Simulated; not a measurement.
# Ta2H: further runs on the relaxed cell, part 2 of 3

This session takes Ta2H and sets out to relax it again with other functionals.

DFT PBE, scalar-relativistic, plane waves, PAW. Steps at another level of theory say so in their titles or inputs.

### 3 The cell under PBE+D3(BJ)

File input.yaml:

```yaml
crystal:
  lattice:
    - [1.7117573629, -2.3855173672, 0.0]
    - [1.7117573629, 2.3855173672, 0.0]
    - [0.0, 0.0, 4.7982381668]
  atoms:
    - { symbol: Ta, position: [0.0, 0.5, 0.2643246924] }
    - { symbol: Ta, position: [0.5, 0.0, 0.7356753076] }
    - { symbol: H, position: [0.0, 0.0, 0.0] }
basis:
  ecutwfc: 420
kpoints:
  mp_grid: { grid: [16, 16, 10] }
hamiltonian:
  xc: pbe
  dispersion: d3bj
scf:
  occupations: { method: gaussian, width: 0.1 }
output:
  forces: true
  stress: true
  eigenvalues: true
relax:
  adjacent_minimum: "off"
  f_tol: 0.005
  max_steps: 50
  cell: { stress_tol: 0.05 }
```

On the command line:

```bash
$ dft run input.yaml --threads 1 --pin off --max-ram 2560MiB --backend cpu --events-out ev --progress --plain --runs-dir out
```

Log:

```text
Warning: RAYON_NUM_THREADS=1 ignored (pool sized by the plan → 1); use --threads N
Engine: dft, aarch64-unknown-linux-gnu
Pseudopotentials: kind: paw
Pseudopotential: Ta, paw, valence charge 13, recommended cutoff 420 eV (normal), Ta.paw
Pseudopotential: H, paw, valence charge 1, recommended cutoff 420 eV (normal), H.paw
Functional definition: PBE
  parameter kappa = 0.804
  parameter beta = 0.06672455060314922
  exchange = pbe_x(kappa = kappa, mu = beta*pi^2/3)
  correlation = pbe_c(beta = beta)
Crystal: 3 atoms, lattice volume = 39.187 Å³
Basis set: ecut = 420 eV, 763 PW (Γ), exchange–correlation on 40×40×72 points (8 copies of the dense FFT grid, shifted against one another)
Bands: 18, of which v1, the nominal top of the filled ones, is band 14 counted from 1 (13 counted from 0)
Symmetry: 4 space group operations
Space group: C222 (ITA 21), of the structure as read, at distance tolerance 3.4e-5 Å
k-points: 438 of 2560 (time reversal used)
Non-local potential: Ta, projectors of the file, l = 0: 3, l = 1: 2, l = 2: 2, l = 3: 1
Non-local potential: H, projectors of the file, l = 0: 2, l = 1: 1
PAW form: soft (Blöchl's): semilocal exchange-correlation on the pseudo side does not see the compensation charge
PAW one-centre angular grid: Ta, 590 points (default); XC on 64 Gauss nodes
PAW one-centre angular grid: H, 110 points (default); XC on 64 Gauss nodes
Initial density: superposition of atomic densities (neutral atoms: chi_scale 0, normalization atom), corrected by the library's trained network
Initial wavefunctions: pseudopotential atomic-orbital guess
Functional: x = pbe(κ = 0.804, μ = 0.2195149727645171), c = pbe(β = 0.06672455060314922)
SCF iter   1: F=—  HF=-19882.256797 eV  |F-HF|=—  |Δ(HF+E_count)|=         —  Δρ=3.47e-3  dr2=4.76e-3  ethr=1.77e-3  ⟨swp⟩=5.3  Hψ=34677  notcnv=0
preconditioner: auto → none  [metal: Δε(μ)=0.008 eV  Ē_g=5.822 eV  σ=0.100 eV  W_gap=0.04  n_scr=6 (ndim 8)  ℏωp=19.7 eV  f_vac=0.000  D(μ)=1.47/eV (n_scr^D=6)  sad-step TF]
SCF iter   2: F=—  HF=-19882.256827 eV  |F-HF|=—  |Δ(HF+E_count)|=   3.09e-5  Δρ=2.08e-3  dr2=1.76e-3  ethr=1.76e-5  ⟨swp⟩=1.6  Hψ=12893  notcnv=0
SCF iter   3: F=—  HF=-19882.256665 eV  |F-HF|=—  |Δ(HF+E_count)|=   1.62e-4  Δρ=3.49e-4  dr2=3.27e-5  ethr=6.51e-6  ⟨swp⟩=2.2  Hψ=10578  notcnv=0
SCF iter   4: F=—  HF=-19882.256664 eV  |F-HF|=—  |Δ(HF+E_count)|=   8.10e-7  Δρ=9.64e-5  dr2=1.49e-6  ethr=1.21e-7  ⟨swp⟩=2.0  Hψ=13007  notcnv=0
SCF iter   5: F=—  HF=-19882.256665 eV  |F-HF|=—  |Δ(HF+E_count)|=   6.46e-7  Δρ=2.46e-5  dr2=8.59e-7  ethr=5.52e-9  ⟨swp⟩=2.2  Hψ=12821  notcnv=0
SCF iter   6: F=—  HF=-19882.256665 eV  |F-HF|=—  |Δ(HF+E_count)|=   1.84e-7  Δρ=9.56e-6  dr2=1.08e-7  ethr=3.18e-9  ⟨swp⟩=2.1  Hψ=11312  notcnv=0
SCF iter   7: F=-19882.256665 eV  HF=-19882.256665 eV  |F-HF|=4.97e-9  |Δ(HF+E_count)|=   1.89e-8  Δρ=2.71e-6  dr2=6.85e-9  ethr=3.70e-10  ⟨swp⟩=4.7  Hψ=25051  notcnv=0
SCF 1 converged in 7 iterations: F = -19882.256665 eV  dr2 = 6.85e-9
relax step   1: F+E_penalty+E_count = -19882.25666472 eV  Δ(F+E_penalty+E_count) = +0.000e0 eV  max|allowed force component| = 4.323e-3 eV/Å  Δτ_max = 0.0000 Å  P = -6.014 GPa  Ω = 39.187 Å³  (7 SCF iters, dr2 threshold 1.00e-7 eV, accepted)
Crystal: 3 atoms, lattice volume = 34.812 Å³
Basis set: ecut = 420 eV, 669 PW (Γ), exchange–correlation on 40×40×72 points (8 copies of the dense FFT grid, shifted against one another)
Initial density: handed on by an earlier stage of this run
Initial wavefunctions: those handed on with the density
iter 1 solved again at ethr=1.19e-4 eV; its pass at ethr=3.10e-3 eV (dr2=3.20e-2 eV) is discarded
SCF iter   1: F=—  HF=-19882.057700 eV  |F-HF|=—  |Δ(HF+E_count)|=         —  Δρ=8.03e-3  dr2=3.17e-2  ethr=1.19e-4  ⟨swp⟩=1.0  Hψ=51194  notcnv=0
preconditioner: auto → none  [metal: Δε(μ)=0.002 eV  Ē_g=6.467 eV  σ=0.100 eV  W_gap=0.01  n_scr=6 (ndim 8)  ℏωp=20.9 eV  f_vac=0.000  D(μ)=1.28/eV (n_scr^D=6)]
SCF iter   2: F=—  HF=-19882.052824 eV  |F-HF|=—  |Δ(HF+E_count)|=   4.88e-3  Δρ=3.74e-3  dr2=9.47e-3  ethr=1.17e-4  ⟨swp⟩=2.1  Hψ=12732  notcnv=0
SCF iter   3: F=—  HF=-19882.050908 eV  |F-HF|=—  |Δ(HF+E_count)|=   1.92e-3  Δρ=1.85e-3  dr2=1.00e-3  ethr=3.51e-5  ⟨swp⟩=2.0  Hψ=10649  notcnv=0
SCF iter   4: F=—  HF=-19882.050965 eV  |F-HF|=—  |Δ(HF+E_count)|=   5.70e-5  Δρ=6.21e-4  dr2=7.94e-5  ethr=3.71e-6  ⟨swp⟩=2.0  Hψ=10162  notcnv=0
SCF iter   5: F=—  HF=-19882.050991 eV  |F-HF|=—  |Δ(HF+E_count)|=   2.69e-5  Δρ=1.04e-4  dr2=1.58e-6  ethr=2.94e-7  ⟨swp⟩=2.0  Hψ=10002  notcnv=0
SCF iter   6: F=-19882.050993 eV  HF=-19882.050993 eV  |F-HF|=1.02e-8  |Δ(HF+E_count)|=   1.69e-6  Δρ=1.00e-5  dr2=9.73e-9  ethr=1.11e-9  ⟨swp⟩=6.7  Hψ=36968  notcnv=0
SCF 2 converged in 6 iterations: F = -19882.050993 eV  dr2 = 9.73e-9
relax step   2: F+E_penalty+E_count = -19882.05099312 eV  Δ(F+E_penalty+E_count) = +2.057e-1 eV  max|allowed force component| = 7.765e-1 eV/Å  Δτ_max = 0.0189 Å  P = +23.170 GPa  Ω = 34.812 Å³  energy of the carried Pulay correction = +3.361e-3 eV  (6 SCF iters, dr2 threshold 3.00e-7 eV, rejected (line search))
Crystal: 3 atoms, lattice volume = 38.193 Å³
Basis set: ecut = 420 eV, 753 PW (Γ), exchange–correlation on 40×40×72 points (8 copies of the dense FFT grid, shifted against one another)
iter 1 solved again at ethr=1.20e-4 eV; its pass at ethr=3.10e-3 eV (dr2=3.23e-2 eV) is discarded
SCF iter   1: F=—  HF=-19882.286120 eV  |F-HF|=—  |Δ(HF+E_count)|=         —  Δρ=6.80e-3  dr2=3.16e-2  ethr=1.20e-4  ⟨swp⟩=1.0  Hψ=50337  notcnv=0
preconditioner: auto → none  [metal: Δε(μ)=0.001 eV  Ē_g=5.960 eV  σ=0.100 eV  W_gap=0.01  n_scr=6 (ndim 8)  ℏωp=19.9 eV  f_vac=0.000  D(μ)=1.40/eV (n_scr^D=6)]
SCF iter   2: F=—  HF=-19882.281371 eV  |F-HF|=—  |Δ(HF+E_count)|=   4.75e-3  Δρ=3.37e-3  dr2=1.07e-2  ethr=1.17e-4  ⟨swp⟩=2.1  Hψ=13127  notcnv=0
SCF iter   3: F=—  HF=-19882.278940 eV  |F-HF|=—  |Δ(HF+E_count)|=   2.43e-3  Δρ=1.62e-3  dr2=7.66e-4  ethr=3.98e-5  ⟨swp⟩=2.0  Hψ=10599  notcnv=0
SCF iter   4: F=—  HF=-19882.278988 eV  |F-HF|=—  |Δ(HF+E_count)|=   4.81e-5  Δρ=4.36e-4  dr2=3.11e-5  ethr=2.84e-6  ⟨swp⟩=1.8  Hψ=10528  notcnv=0
SCF iter   5: F=—  HF=-19882.279016 eV  |F-HF|=—  |Δ(HF+E_count)|=   2.81e-5  Δρ=6.86e-5  dr2=5.35e-7  ethr=1.15e-7  ⟨swp⟩=2.3  Hψ=10901  notcnv=0
SCF iter   6: F=—  HF=-19882.279017 eV  |F-HF|=—  |Δ(HF+E_count)|=   6.14e-7  Δρ=5.99e-6  dr2=4.59e-9  ethr=1.98e-9  ⟨swp⟩=2.6  Hψ=13841  notcnv=0
SCF iter   7: F=—  HF=-19882.279017 eV  |F-HF|=—  |Δ(HF+E_count)|=   2.97e-9  Δρ=8.99e-7  dr2=1.12e-10  ethr=1.70e-11  ⟨swp⟩=2.9  Hψ=13515  notcnv=0
SCF iter   8: F=-19882.279017 eV  HF=-19882.279017 eV  |F-HF|=3.64e-12  |Δ(HF+E_count)|=  4.00e-11  Δρ=8.96e-8  dr2=1.22e-12  ethr=1.00e-12  ⟨swp⟩=6.1  Hψ=34035  notcnv=0
SCF 3 converged in 8 iterations: F = -19882.279017 eV  dr2 = 1.22e-12
relax step   3: F+E_penalty+E_count = -19882.27901693 eV  Δ(F+E_penalty+E_count) = -2.235e-2 eV  max|allowed force component| = 1.581e-2 eV/Å  Δτ_max = 0.0008 Å  P = -0.866 GPa  Ω = 38.193 Å³  energy of the carried Pulay correction = +7.287e-4 eV  (8 SCF iters, accepted)
Crystal: 3 atoms, lattice volume = 38.043 Å³
Basis set: ecut = 420 eV, 745 PW (Γ), exchange–correlation on 40×40×72 points (8 copies of the dense FFT grid, shifted against one another)
iter 1 solved again at ethr=1.42e-7 eV; its pass at ethr=3.10e-3 eV (dr2=3.84e-5 eV) is discarded
SCF iter   1: F=—  HF=-19882.279569 eV  |F-HF|=—  |Δ(HF+E_count)|=         —  Δρ=3.09e-4  dr2=3.51e-5  ethr=1.42e-7  ⟨swp⟩=2.0  Hψ=46912  notcnv=0
preconditioner: auto → none  [metal: Δε(μ)=0.008 eV  Ē_g=5.981 eV  σ=0.100 eV  W_gap=0.05  n_scr=6 (ndim 8)  ℏωp=20.0 eV  f_vac=0.000  D(μ)=1.38/eV (n_scr^D=6)]
SCF iter   2: F=—  HF=-19882.279563 eV  |F-HF|=—  |Δ(HF+E_count)|=   5.56e-6  Δρ=1.17e-4  dr2=8.25e-6  ethr=1.30e-7  ⟨swp⟩=2.0  Hψ=10299  notcnv=0
SCF iter   3: F=—  HF=-19882.279562 eV  |F-HF|=—  |Δ(HF+E_count)|=   1.22e-6  Δρ=6.52e-5  dr2=2.03e-6  ethr=3.06e-8  ⟨swp⟩=2.1  Hψ=12210  notcnv=0
iter 4 did not close the SCF: its close was put off for the readings that it lacked (scf_convergence_deferred on its scf_iter line)
SCF iter   4: F=-19882.279562 eV  HF=-19882.279562 eV  |F-HF|=1.50e-8  |Δ(HF+E_count)|=   2.61e-7  Δρ=2.18e-5  dr2=1.16e-7  ethr=7.50e-9  ⟨swp⟩=2.0  Hψ=10213  notcnv=0
iter 5 did not close the SCF: its close was put off for the readings that it lacked (scf_convergence_deferred on its scf_iter line)
SCF iter   5: F=-19882.279562 eV  HF=-19882.279562 eV  |F-HF|=1.22e-9  |Δ(HF+E_count)|=   2.76e-8  Δρ=3.42e-6  dr2=1.74e-9  ethr=4.29e-10  ⟨swp⟩=2.0  Hψ=10295  notcnv=0
SCF iter   6: F=-19882.279562 eV  HF=-19882.279562 eV  |F-HF|=1.46e-11  |Δ(HF+E_count)|=   1.66e-9  Δρ=3.93e-7  dr2=1.89e-11  ethr=6.43e-12  ⟨swp⟩=1.1  Hψ=23875  notcnv=0
SCF 4 converged in 6 iterations: F = -19882.279562 eV  dr2 = 1.89e-11
relax step   4: F+E_penalty+E_count = -19882.27956166 eV  Δ(F+E_penalty+E_count) = -5.447e-4 eV  max|allowed force component| = 2.113e-3 eV/Å  Δτ_max = 0.0007 Å  P = -0.024 GPa  Ω = 38.043 Å³  energy of the carried Pulay correction = +8.406e-4 eV  (6 SCF iters, dr2 threshold 3.00e-7 eV, accepted)
Basis set: ecut = 420 eV, 745 PW (Γ), exchange–correlation on 40×40×64 points (8 copies of the dense FFT grid, shifted against one another)
Initial wavefunctions: pseudopotential atomic-orbital guess (no wavefunctions were taken with the density)
iter 1 solved again at ethr=9.70e-8 eV; its pass at ethr=3.10e-3 eV (dr2=2.62e-5 eV) is discarded
SCF iter   1: F=—  HF=-19882.278788 eV  |F-HF|=—  |Δ(HF+E_count)|=         —  Δρ=7.47e-5  dr2=2.30e-7  ethr=9.70e-8  ⟨swp⟩=3.1  Hψ=54932  notcnv=0
preconditioner: auto → none  [metal: Δε(μ)=0.008 eV  Ē_g=5.981 eV  σ=0.100 eV  W_gap=0.04  n_scr=6 (ndim 8)  ℏωp=20.0 eV  f_vac=0.000  D(μ)=1.38/eV (n_scr^D=6)]
SCF iter   2: F=—  HF=-19882.278791 eV  |F-HF|=—  |Δ(HF+E_count)|=   2.52e-6  Δρ=3.72e-5  dr2=5.29e-8  ethr=8.51e-10  ⟨swp⟩=2.5  Hψ=12790  notcnv=0
SCF iter   3: F=—  HF=-19882.278791 eV  |F-HF|=—  |Δ(HF+E_count)|=   1.82e-7  Δρ=4.32e-6  dr2=2.04e-8  ethr=1.96e-10  ⟨swp⟩=3.0  Hψ=13215  notcnv=0
SCF iter   4: F=—  HF=-19882.278791 eV  |F-HF|=—  |Δ(HF+E_count)|=   4.32e-9  Δρ=1.62e-6  dr2=4.23e-10  ethr=7.56e-11  ⟨swp⟩=2.0  Hψ=10439  notcnv=0
iter 5 did not close the SCF: its close was put off for the readings that it lacked (scf_convergence_deferred on its scf_iter line)
SCF iter   5: F=-19882.278791 eV  HF=-19882.278791 eV  |F-HF|=7.28e-12  |Δ(HF+E_count)|=  3.09e-10  Δρ=4.04e-7  dr2=1.49e-11  ethr=1.57e-12  ⟨swp⟩=2.1  Hψ=10906  notcnv=0
SCF iter   6: F=-19882.278791 eV  HF=-19882.278791 eV  |F-HF|=1.09e-11  |Δ(HF+E_count)|=  1.82e-11  Δρ=3.10e-8  dr2=1.22e-13  ethr=1.00e-12  ⟨swp⟩=4.3  Hψ=33347  notcnv=0
SCF 5 converged in 6 iterations: F = -19882.278791 eV  dr2 = 1.22e-13
relax step   5: F+E_penalty+E_count = -19882.27879094 eV  Δ(F+E_penalty+E_count) = +7.707e-4 eV  max|allowed force component| = 2.086e-3 eV/Å  Δτ_max = 0.0000 Å  P = -0.044 GPa  Ω = 38.043 Å³  stress off target by 6.47e-2 GPa  SCF on the basis re-selected at this cell (its energy is not comparable with the rows above)  (6 SCF iters)
basis re-selected at this cell: Δ(F+E_penalty+E_count) = +7.707e-4 eV, ΔP = -0.020 GPa vs the last step (what re-selecting the basis moved, of the pressure what is left beyond the Pulay correction that the steps carried, after the strain that the cell walked since its last selection, with what the two solves' SCF thresholds leave and, on support functions, any second-order correction that the steps lacked; it is no measure of the basis error at this ecutwfc). The dense FFT grid was sized anew with the basis: this SCF ran on 20×20×32 points, the steps before it on 20×20×36, so part of this shift can come from that change (see relax.cell in the input reference). This SCF's stress stands 6.47e-2 GPa from its target on what of the cell is left free (relax.cell.stress_tol is 5.00e-2 GPa) and its largest allowed force component is 2.09e-3 eV/Å (relax.f_tol is 5.00e-3 eV/Å): not within both, so this SCF does not close the relaxation
Crystal: 3 atoms, lattice volume = 38.036 Å³
iter 1 solved again at ethr=1.07e-9 eV; its pass at ethr=3.10e-3 eV (dr2=2.90e-7 eV) is discarded
SCF iter   1: F=—  HF=-19882.278796 eV  |F-HF|=—  |Δ(HF+E_count)|=         —  Δρ=3.07e-5  dr2=3.78e-7  ethr=1.07e-9  ⟨swp⟩=2.1  Hψ=47204  notcnv=0
preconditioner: auto → none  [metal: Δε(μ)=0.008 eV  Ē_g=5.982 eV  σ=0.100 eV  W_gap=0.05  n_scr=6 (ndim 8)  ℏωp=20.0 eV  f_vac=0.000  D(μ)=1.38/eV (n_scr^D=6)]
SCF iter   2: F=—  HF=-19882.278798 eV  |F-HF|=—  |Δ(HF+E_count)|=   1.83e-6  Δρ=1.22e-5  dr2=1.01e-7  ethr=1.07e-9  ⟨swp⟩=2.3  Hψ=11649  notcnv=0
SCF iter   3: F=—  HF=-19882.278798 eV  |F-HF|=—  |Δ(HF+E_count)|=   2.02e-8  Δρ=7.01e-6  dr2=1.69e-8  ethr=3.73e-10  ⟨swp⟩=2.2  Hψ=11538  notcnv=0
iter 4 did not close the SCF: its close was put off for the readings that it lacked (scf_convergence_deferred on its scf_iter line)
SCF iter   4: F=-19882.278798 eV  HF=-19882.278798 eV  |F-HF|=1.56e-9  |Δ(HF+E_count)|=   1.98e-9  Δρ=3.32e-6  dr2=3.27e-9  ethr=6.28e-11  ⟨swp⟩=1.9  Hψ=9195  notcnv=0
iter 5 did not close the SCF: its close was put off for the readings that it lacked (scf_convergence_deferred on its scf_iter line)
SCF iter   5: F=-19882.278798 eV  HF=-19882.278798 eV  |F-HF|=6.55e-11  |Δ(HF+E_count)|=  3.67e-10  Δρ=7.43e-7  dr2=1.59e-10  ethr=1.21e-11  ⟨swp⟩=2.1  Hψ=9804  notcnv=0
SCF iter   6: F=-19882.278798 eV  HF=-19882.278798 eV  |F-HF|=3.64e-12  |Δ(HF+E_count)|=  1.46e-11  Δρ=8.54e-8  dr2=1.57e-12  ethr=1.00e-12  ⟨swp⟩=2.0  Hψ=21720  notcnv=0
SCF 6 converged in 6 iterations: F = -19882.278798 eV  dr2 = 1.57e-12
relax step   6: F+E_penalty+E_count = -19882.27879825 eV  Δ(F+E_penalty+E_count) = -7.319e-6 eV  max|allowed force component| = 2.578e-4 eV/Å  Δτ_max = 0.0001 Å  P = -0.001 GPa  Ω = 38.036 Å³  energy of the carried Pulay correction = +5.658e-6 eV  (6 SCF iters, dr2 threshold 1.05e-8 eV, accepted)
iter 1 solved again at ethr=1.02e-7 eV; its pass at ethr=3.10e-3 eV (dr2=2.75e-5 eV) is discarded
SCF iter   1: F=—  HF=-19882.278791 eV  |F-HF|=—  |Δ(HF+E_count)|=         —  Δρ=8.31e-7  dr2=6.96e-11  ethr=1.02e-7  ⟨swp⟩=3.1  Hψ=54924  notcnv=0
eigensolver tolerance schedule: the retry pair's looser diagonalisation over-reported the residual by 395588.27 of it (diagonalisation noise at an unbounded share of the residual, at the tolerance the schedule requests for it); recorded, not acted on — ethr = c·dr2/N_el stays at c = 1.0e-1
preconditioner: auto → none  [metal: Δε(μ)=0.008 eV  Ē_g=5.982 eV  σ=0.100 eV  W_gap=0.04  n_scr=6 (ndim 8)  ℏωp=20.0 eV  f_vac=0.000  D(μ)=1.38/eV (n_scr^D=6)]
SCF iter   2: F=—  HF=-19882.278793 eV  |F-HF|=—  |Δ(HF+E_count)|=   1.95e-6  Δρ=4.79e-7  dr2=2.70e-11  ethr=1.00e-12  ⟨swp⟩=3.8  Hψ=20463  notcnv=0
iter 3 did not close the SCF: its close was put off for the readings that it lacked (scf_convergence_deferred on its scf_iter line)
SCF iter   3: F=-19882.278793 eV  HF=-19882.278793 eV  |F-HF|=0.00e0  |Δ(HF+E_count)|=  1.09e-11  Δρ=3.33e-7  dr2=9.99e-12  ethr=1.00e-12  ⟨swp⟩=1.0  Hψ=7884  notcnv=0
iter 4 did not close the SCF: its close was put off for the readings that it lacked (scf_convergence_deferred on its scf_iter line)
SCF iter   4: F=-19882.278793 eV  HF=-19882.278793 eV  |F-HF|=3.64e-12  |Δ(HF+E_count)|=  3.64e-12  Δρ=5.47e-8  dr2=3.35e-12  ethr=1.00e-12  ⟨swp⟩=1.0  Hψ=7884  notcnv=0
iter 5 did not close the SCF: its close was put off for the readings that it lacked (scf_convergence_deferred on its scf_iter line)
SCF iter   5: F=-19882.278793 eV  HF=-19882.278793 eV  |F-HF|=3.64e-12  |Δ(HF+E_count)|=  3.64e-12  Δρ=3.63e-8  dr2=5.44e-13  ethr=1.00e-12  ⟨swp⟩=1.0  Hψ=7884  notcnv=0
iter 6 did not close the SCF: its close was put off for the readings that it lacked (scf_convergence_deferred on its scf_iter line)
SCF iter   6: F=-19882.278793 eV  HF=-19882.278793 eV  |F-HF|=1.09e-11  |Δ(HF+E_count)|=  1.09e-11  Δρ=1.99e-8  dr2=5.65e-14  ethr=1.00e-12  ⟨swp⟩=1.0  Hψ=7884  notcnv=0
SCF iter   7: F=-19882.278793 eV  HF=-19882.278793 eV  |F-HF|=1.09e-11  |Δ(HF+E_count)|=  2.18e-11  Δρ=9.40e-9  dr2=2.73e-14  ethr=1.00e-12  ⟨swp⟩=3.0  Hψ=25180  notcnv=0
SCF 7 converged in 7 iterations: F = -19882.278793 eV  dr2 = 2.73e-14
relax step   7: F+E_penalty+E_count = -19882.27879276 eV  Δ(F+E_penalty+E_count) = +5.491e-6 eV  max|allowed force component| = 2.555e-4 eV/Å  Δτ_max = 0.0000 Å  P = -0.001 GPa  Ω = 38.036 Å³  stress off target by 1.69e-3 GPa  SCF on the basis re-selected at this cell (its energy is not comparable with the rows above)  (7 SCF iters)
basis re-selected at this cell: Δ(F+E_penalty+E_count) = +5.491e-6 eV, ΔP = -0.000 GPa vs the last step (what re-selecting the basis moved, of the pressure what is left beyond the Pulay correction that the steps carried, after the strain that the cell walked since its last selection, with what the two solves' SCF thresholds leave and, on support functions, any second-order correction that the steps lacked; it is no measure of the basis error at this ecutwfc). This SCF's stress stands 1.69e-3 GPa from its target on what of the cell is left free (relax.cell.stress_tol is 5.00e-2 GPa) and its largest allowed force component is 2.55e-4 eV/Å (relax.f_tol is 5.00e-3 eV/Å): within both
SCF converged after 7 iterations
Free energy (F): -19882.278793 eV
Harris-Foulkes:  -19882.278793 eV  (|F-HF|=1.09e-11)
Internal energy: -19882.271900 eV  (E = F + TS)
E sigma→0 (E₀):  -19882.275346 eV
Entropy (-TS):   -0.006893 eV (-2.298 meV/atom)
Fermi energy:    18.117129 eV
--- Per-component energies (eV) ---
  E_band       = -217.758784
  E_kinetic    = 748.494893
  E_local      = -1129.167187  (includes V_loc(G=0)·N_el)
  E_nonlocal   = 30.714777
  E_hartree    = 390.530873
  E_xc         = -447.355039
  E_vxc        = -421.660394  (∫ρ·V_xc dr)
  E_paw        = -16794.133903  (= ΣΔE_a)
  E_vpaw       = -227.201590  (= ΣTr[D̂ρ^β])
  E_aug_tail   = -0.001029  (compensation charges beyond the density's cutoff)
  E_ewald      = -2679.899970
  E_disp       = -1.455316  (pairwise vdW)
  E_smearing   = -0.006893  (= −TS)
  E_closure    = 0.000000  (closes the sum)
  Σ components = -19882.278793   (vs F -19882.278793, Δ=0.00e0)
--- Forces (eV/Å), atoms counted from 1 ---
  atom   1  Ta     0.00000000     0.00000000    -0.00025548
  atom   2  Ta     0.00000000     0.00000000     0.00025548
  atom   3  H      0.00000000     0.00000000     0.00000000
  max |Σ_I F_I| component: 8.67e-19 eV/Å
--- Stress (GPa, compression-positive) ---
        0.000922       0.000000       0.000000
        0.000000      -0.001689       0.000000
        0.000000       0.000000      -0.001648
  P = ⅓ Tr σ = -0.0008 GPa (-0.008 kbar)
--- Band table (eV; the first three rows and the last of 438) ---
  k-point 0: bands = ["-49.1947", "-49.0938", "-16.3024", "-15.5588", "-15.2511", "-15.2493", "-15.2246", "-15.1901", "8.3170", "13.5990", "15.0436", "17.4868", "18.4244", "18.4361", "18.8571", "21.3240", "21.6362", "21.7835"]
  k-point 1: bands = ["-49.1926", "-49.0959", "-16.2795", "-15.5517", "-15.2760", "-15.2529", "-15.2249", "-15.1956", "8.4043", "13.5220", "15.1007", "17.3517", "18.3811", "18.5257", "18.8583", "21.3266", "21.6122", "21.7248"]
  k-point 2: bands = ["-49.1867", "-49.1018", "-16.2130", "-15.5316", "-15.3525", "-15.2605", "-15.2259", "-15.2083", "8.6533", "13.2778", "15.2663", "17.1006", "18.1954", "18.8220", "18.8266", "21.3380", "21.3673", "21.7347"]
  k-point 437: bands = ["-49.0767", "-49.0450", "-16.1489", "-16.0826", "-15.8223", "-15.7160", "-15.6770", "-15.5228", "11.5228", "15.0276", "15.0740", "16.0102", "18.4887", "18.4946", "18.8985", "19.6991", "24.2386", "24.6644"]
--- Relaxed structure (5 steps of the walk, 4 accepted, 2 SCFs on fresh bases) ---
  F+E_penalty+E_count = -19882.27879276 eV   max|allowed force component| = 2.555e-4 eV/Å   (the final SCF, on the basis selected at the relaxed cell)
  cell:  # Å, volume = 38.0360 Å³
    - [1.6894949032062299, -2.3656215120867343, 0.0]
    - [1.6894949032062299, 2.3656215120867343, 0.0]
    - [0.0, 0.0, 4.758424132070216]
  atoms:
    - { symbol: Ta, position: [0.0, 0.5, 0.26399609875552477] }
    - { symbol: Ta, position: [0.5, 0.0, 0.7360039012444751] }
    - { symbol: H, position: [0.0, 0.0, 0.0] }
```

Wall time 3.6 min (1 thread of Arm Neoverse V1, shared host); peak memory 0.59 GiB.

The steps of the relaxation:

| step | energy from step 1 (eV/cell) | largest force component (eV/Å) | pressure (GPa) | volume (Å³) |
| --- | --- | --- | --- | --- |
| 1 | 0.0000 | 0.0043 | -6.01 | 39.19 |
| 2 | 0.2057 | 0.7765 | 23.17 | 34.81 |
| 3 | -0.0224 | 0.0158 | -0.87 | 38.19 |
| 4 | -0.0229 | 0.0021 | -0.02 | 38.04 |
| 5 | -0.0221 | 0.0021 | -0.04 | 38.04 |
| 6 | -0.0221 | 0.0003 | 0.00 | 38.04 |
| 7 | -0.0221 | 0.0003 | 0.00 | 38.04 |

Step 1 is the start. Steps 5, 7 each repeat the geometry before them on a plane-wave basis chosen anew, so the energy can jump there without any move. Step 2 was tried and not accepted.

Lengths and angles in the start's conventional setting:

|  | before | after | change |
| --- | --- | --- | --- |
| a (Å) | 3.424 | 3.379 | -1.3 % |
| b (Å) | 4.771 | 4.731 | -0.8 % |
| c (Å) | 4.798 | 4.758 | -0.8 % |
| volume (Å³/atom) | 13.06 | 12.68 | -2.9 % |
| shortest distance (Å) | 1.940 | 1.921 | -1.0 % |
| space group (0.01 Å) | C222 | C222 | same |

Forces and stress were held to the start's 4 operations: a distortion of lower symmetry was not tested.

[end of part 2 of 3]
